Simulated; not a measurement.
# Mg: response to strain

Aim: deform Mg (zz strain of -1 %) and compute stress, forces and field gradients with LAPW, PAW and all-electron datasets made for the crystal.

Program: an electronic-structure code. Level of theory: DFT LDA, scalar-relativistic. These are calculated values, not measurements.

### Step 1. The system as given

Symmetry: P6_3/mmc, No. 194, hexagonal system. The conventional cell has a = 3.209 Å, b = 3.209 Å, c = 5.210 Å, α = 90.00°, β = 90.00°, γ = 120.00°. Around Mg (site symmetry -6m2) lie 12 Mg at 3.20 to 3.21 Å.

Coordinates:

```cif
data_structure
_symmetry_space_group_name_H-M 'P6_3/mmc'
_symmetry_Int_Tables_number 194
_cell_length_a 3.2093
_cell_length_b 3.2093
_cell_length_c 5.2103
_cell_angle_alpha 90.000
_cell_angle_beta 90.000
_cell_angle_gamma 120.000
_cell_volume 46.47
loop_
_atom_site_label
_atom_site_type_symbol
_atom_site_symmetry_multiplicity
_atom_site_Wyckoff_symbol
_atom_site_fract_x
_atom_site_fract_y
_atom_site_fract_z
_atom_site_occupancy
Mg1 Mg 2 c 0.33333 0.66667 0.25000 1
```

The file gives the conventional cell by its symmetry; the runs use the cell typed in the input.

Atoms are numbered in the order of the input: Mg1, Mg2.

### Step 2. After the deformation

Space group P6_3/mmc before, P6_3/mmc after.

### Step 3. All-electron LAPW

Contents of input.yaml:

```yaml
crystal:
  lattice:
    - [3.2092715325, 0.0, 0.0]
    - [-1.6046357662, 2.7793106748, 0.0]
    - [0.0, 0.0, 5.1582267]
  atoms:
    - { symbol: Mg, position: [0.3333333333, 0.6666666667, 0.25] }
    - { symbol: Mg, position: [0.6666666667, 0.3333333333, 0.75] }
kpoints:
  mp_grid: { grid: [12, 12, 7] }
  band_path:
    path:
      - [0.0, 0.0, 0.0]
      - [0.5, 0.0, 0.0]
      - [0.3333333333, 0.3333333333, 0.0]
      - [0.0, 0.0, 0.0]
      - [0.0, 0.0, 0.5]
      - [0.5, 0.0, 0.5]
      - [0.3333333333, 0.3333333333, 0.5]
      - [0.0, 0.0, 0.5]
      - [0.5, 0.0, 0.5]
    npoints: 5
scf:
  occupations: { method: fermi_dirac, width: 0.05 }
hamiltonian:
  xc: lda
  pseudopotentials: { kind: all_electron, lapw: { basis_error: 0.001 } }
output:
  forces: true
  stress: true
  eigenvalues: true
```

The run is started by

```console
$ dft run input.yaml --threads 1 --pin off --max-ram 3072MiB --backend cpu --events-out ev --progress --plain --runs-dir out
```

Output (excerpt; [...] marks lines left out):

```text
LAPW: plane waves up to 5.292 Å⁻¹, error target 1.0e-3 eV per atom; small_component_spin mean_spin; Mg in spheres of 1.588 Å, 10 of its electrons in bands, Dirac shells []
[...]
Pseudopotentials: kind: all_electron
Pseudopotential: Mg, LAPW, valence charge 10, Koelling and Harmon's equation, gaussian nucleus
Functional definition: SPW92
[...]
Crystal: 2 atoms, lattice volume = 46.009 Å³
Basis set: ecut = 106.71635915099098 eV, 111 PW (Γ), exchange–correlation at level 2
Bands: 14, of which v1, the nominal top of the filled ones, is band 10 counted from 1 (9 counted from 0)
Symmetry: 24 space group operations
Space group: P63/mmc (ITA 194), of the structure as read, at distance tolerance 3.6e-5 Å
k-points: 76 of 1008
[...]
SCF iter   1: F=—  HF=-10858.490940 eV  |F-HF|=—  |Δ(HF+E_count)|=         —  Δρ=7.42e-3  dr2=2.10e-2  ethr=1.04e-4  ⟨swp⟩=3.2  Hψ=8059  notcnv=0
[...]
SCF iter   6: F=-10858.469581 eV  HF=-10858.469581 eV  |F-HF|=7.75e-10  |Δ(HF+E_count)|=   8.84e-9  Δρ=2.66e-6  dr2=3.69e-9  ethr=2.34e-9  ⟨swp⟩=2.3  Hψ=3039  notcnv=0
[...]
the search or the solves at the SCF's close seem to have found levels that the self-consistency loop had missed (the run counts 1). By its estimate they hold under 1e-12 electrons; where the run keeps them, the occupations were computed again with them
NSCF: frozen V_eff on 41 k-points
SCF converged after 6 iterations
Free energy (F): -10858.469581 eV
[...]
E sigma→0 (E₀):  -10858.466041 eV
Entropy (-TS):   -0.007080 eV (-3.540 meV/atom)
Fermi energy:    5.135054 eV
[...]
--- Forces (eV/Å), atoms counted from 1 ---
  atom   1  Mg     0.00000000     0.00000000    -0.00000000
  atom   2  Mg    -0.00000000    -0.00000000     0.00000000
[...]
--- Stress (GPa, compression-positive) ---
       -2.054697       0.000000      -0.000000
       -0.000000      -2.054697       0.000000
       -0.000000       0.000000      -2.458083
  P = ⅓ Tr σ = -2.1892 GPa (-21.892 kbar)
--- Band table (eV; the first three rows and the last of 76) ---
  k-point 0: bands = ["-70.1457", "-70.1424", "-37.5825", "-37.5523", "-37.5523", "-37.5487", "-37.5470", "-37.5470", "-1.7181", "3.6060", "4.0070", "15.9727", "15.9727", "15.9833"]
[...]
```

It took 4 s on 1 thread of Arm Neoverse V2, shared host; peak memory 0.23 GiB.

In short: pressure -2.19 GPa; no gap.

### Step 4. PAW on the default files

Contents of input.yaml:

```yaml
crystal:
  lattice:
    - [3.2092715325, 0.0, 0.0]
    - [-1.6046357662, 2.7793106748, 0.0]
    - [0.0, 0.0, 5.1582267]
  atoms:
    - { symbol: Mg, position: [0.3333333333, 0.6666666667, 0.25] }
    - { symbol: Mg, position: [0.6666666667, 0.3333333333, 0.75] }
kpoints:
  mp_grid: { grid: [12, 12, 7] }
scf:
  occupations: { method: fermi_dirac, width: 0.05 }
hamiltonian:
  xc: lda
  pseudopotentials: { kind: paw }
output:
  forces: true
  stress: true
  eigenvalues: true
  efg: { contact_densities: true }
```

The run is started by

```console
$ dft run input.yaml --threads 1 --pin off --max-ram 3072MiB --backend cpu --events-out ev --progress --plain --runs-dir out
```

Output (excerpt; [...] marks lines left out):

```text
[...]
Pseudopotentials: kind: paw
Pseudopotential: Mg, paw, valence charge 10, recommended cutoff 420 eV (normal)
[... 1 set-up line as earlier in the session ...]
[...]
Crystal: 2 atoms, lattice volume = 46.009 Å³
Basis set: ecut = 420 eV, 905 PW (Γ)
Bands: 14, of which v1, the nominal top of the filled ones, is band 10 counted from 1 (9 counted from 0)
[... 2 set-up lines as earlier in the session ...]
k-points: 76 of 1008
[...]
SCF iter   1: F=—  HF=-3803.197803 eV  |F-HF|=—  |Δ(HF+E_count)|=         —  Δρ=6.10e-3  dr2=6.24e-3  ethr=1.77e-3  ⟨swp⟩=5.8  Hψ=5584  notcnv=0
[...]
SCF iter   6: F=-3803.190006 eV  HF=-3803.190006 eV  |F-HF|=1.73e-10  |Δ(HF+E_count)|=   1.60e-8  Δρ=5.47e-7  dr2=6.34e-11  ethr=4.85e-11  ⟨swp⟩=1.9  Hψ=3337  notcnv=0
[...]
SCF converged after 6 iterations
Free energy (F): -3803.190006 eV
[...]
--- Forces (eV/Å), atoms counted from 1 ---
  atom   1  Mg     0.00000000     0.00000000     0.00000000
  atom   2  Mg    -0.00000000    -0.00000000    -0.00000000
[...]
--- Stress (GPa, compression-positive) ---
       -2.082043       0.000000      -0.000000
        0.000000      -2.082043       0.000000
       -0.000000       0.000000      -2.485280
  P = ⅓ Tr σ = -2.2165 GPa (-22.165 kbar)
--- PAW observables at the nuclei: V_zz in 10²¹ V/m², potentials from the cell's mean, atoms counted from 1 ---
  atom   1  Mg V_zz =    +0.098826   η = 0.0000   by run symmetry: allowed
            electrostatic potential = -1097.825844 V   contact ρ = 7718.166026 e/Å³
  atom   2  Mg V_zz =    +0.098826   η = 0.0000   by run symmetry: allowed
            electrostatic potential = -1097.825844 V   contact ρ = 7718.166026 e/Å³
--- Band table (eV; the first three rows and the last of 76) ---
  k-point 0: bands = ["-69.9033", "-69.9001", "-37.3477", "-37.3175", "-37.3175", "-37.3139", "-37.3123", "-37.3123", "-1.4679", "3.8552", "4.2570", "16.2125", "16.2125", "16.2233"]
[...]
```

Run time: 1.9 s. Hardware: 1 thread of Arm Neoverse V2, shared host; peak memory 0.31 GiB.

Result: pressure -2.22 GPa; no gap; Vzz Mg1 0.10 (η = 0.00) (10²¹ V/m²).

### Step 5. All-electron PAW on datasets made for the crystal

Changes to input.yaml since step 4:

```diff
@@ -14,3 +14,3 @@
   xc: lda
-  pseudopotentials: { kind: paw }
+  pseudopotentials: { kind: all_electron, datasets: crystal }
 output:
```

The run is started by

```console
$ dft run input.yaml --threads 1 --pin off --max-ram 3072MiB --backend cpu --events-out ev --progress --plain --runs-dir out
```

Output (excerpt; [...] marks lines left out):

```text
[...]
band count auto-derived: 7 (N_el = 4.0; filled up to band 2; 6 by the electrons, moments and atoms)
[...]
[... 1 set-up line as earlier in the session ...]
Pseudopotential: Mg, paw, valence charge 2, recommended cutoff 100 eV (normal), Koelling and Harmon's equation, gaussian nucleus
[... 1 set-up line as earlier in the session ...]
[...]
Crystal: 2 atoms, lattice volume = 46.009 Å³
Basis set: ecut = 100 eV, 99 PW (Γ)
Bands: 7, of which v1, the nominal top of the filled ones, is band 2 counted from 1 (1 counted from 0)
[... 2 set-up lines as earlier in the session ...]
k-points: 76 of 1008
[...]
SCF iter   1: F=—  HF=-10858.499749 eV  |F-HF|=—  |Δ(HF+E_count)|=         —  Δρ=1.23e-2  dr2=8.48e-2  ethr=2.06e-3  ⟨swp⟩=3.6  Hψ=3604  notcnv=0
[...]
  The terms above E_closure are by the made datasets' own strengths, without shells solved beside the bands.
--- Forces (eV/Å), atoms counted from 1 ---
  atom   1  Mg     0.00000000     0.00000000     0.00000000
  atom   2  Mg    -0.00000000    -0.00000000    -0.00000000
[...]
--- Stress (GPa, compression-positive) ---
       -2.058949       0.000000      -0.000000
        0.000000      -2.058949       0.000000
       -0.000000       0.000000      -2.461174
  P = ⅓ Tr σ = -2.1930 GPa (-21.930 kbar)
--- PAW observables at the nuclei: V_zz in 10²¹ V/m², potentials from the cell's mean, atoms counted from 1 ---
  atom   1  Mg V_zz =    +0.101308   η = 0.0000   by run symmetry: allowed
            electrostatic potential = -1095.872450 V   contact ρ = 7722.443668 e/Å³
  atom   2  Mg V_zz =    +0.101308   η = 0.0000   by run symmetry: allowed
            electrostatic potential = -1095.872450 V   contact ρ = 7722.443668 e/Å³
--- Band table (eV; the first three rows and the last of 76) ---
  k-point 0: bands = ["-1.7181", "3.6060", "4.0069", "15.9726", "15.9726"]
[...]
```

Run time: 1.5 s. Hardware: 1 thread of Arm Neoverse V2, shared host; peak memory 0.25 GiB.

This run gives: pressure -2.19 GPa; no gap; Vzz Mg1 0.10 (η = 0.00) (10²¹ V/m²).

### Step 6. Side by side

Stress (GPa, compression positive):

```tsv
method	xx	yy	zz	yz	xz	xy
LAPW	-2.05	-2.05	-2.46	0.00	0.00	0.00
PAW	-2.08	-2.08	-2.49	0.00	0.00	0.00
crystal datasets	-2.06	-2.06	-2.46	0.00	0.00	0.00
```

| method | pressure (GPa) | Vzz Mg1 (10²¹ V/m²) | SCF cycles, all passes |
| --- | --- | --- | --- |
| LAPW | -2.19 | – | 6 |
| PAW | -2.22 | 0.10 | 6 |
| crystal datasets | -2.19 | 0.10 | 5 |

### Step 7. Results

```
                                 quantity                                              value
                                 pressure  LAPW -2.19, PAW -2.22, crystal datasets -2.19 GPa
largest shear or deviatoric stress (LAPW)                                           0.27 GPa
```

**Reading.** The largest part of the stress beyond the pressure is 0.27 GPa in size, in the zz component; the atoms are carried along and not relaxed. No run of the undeformed cell stands beside it, so the pressure holds what the given cell had before the change. PAW: stress within 0.03 GPa of LAPW. Crystal datasets: stress within 0.01 GPa of LAPW.
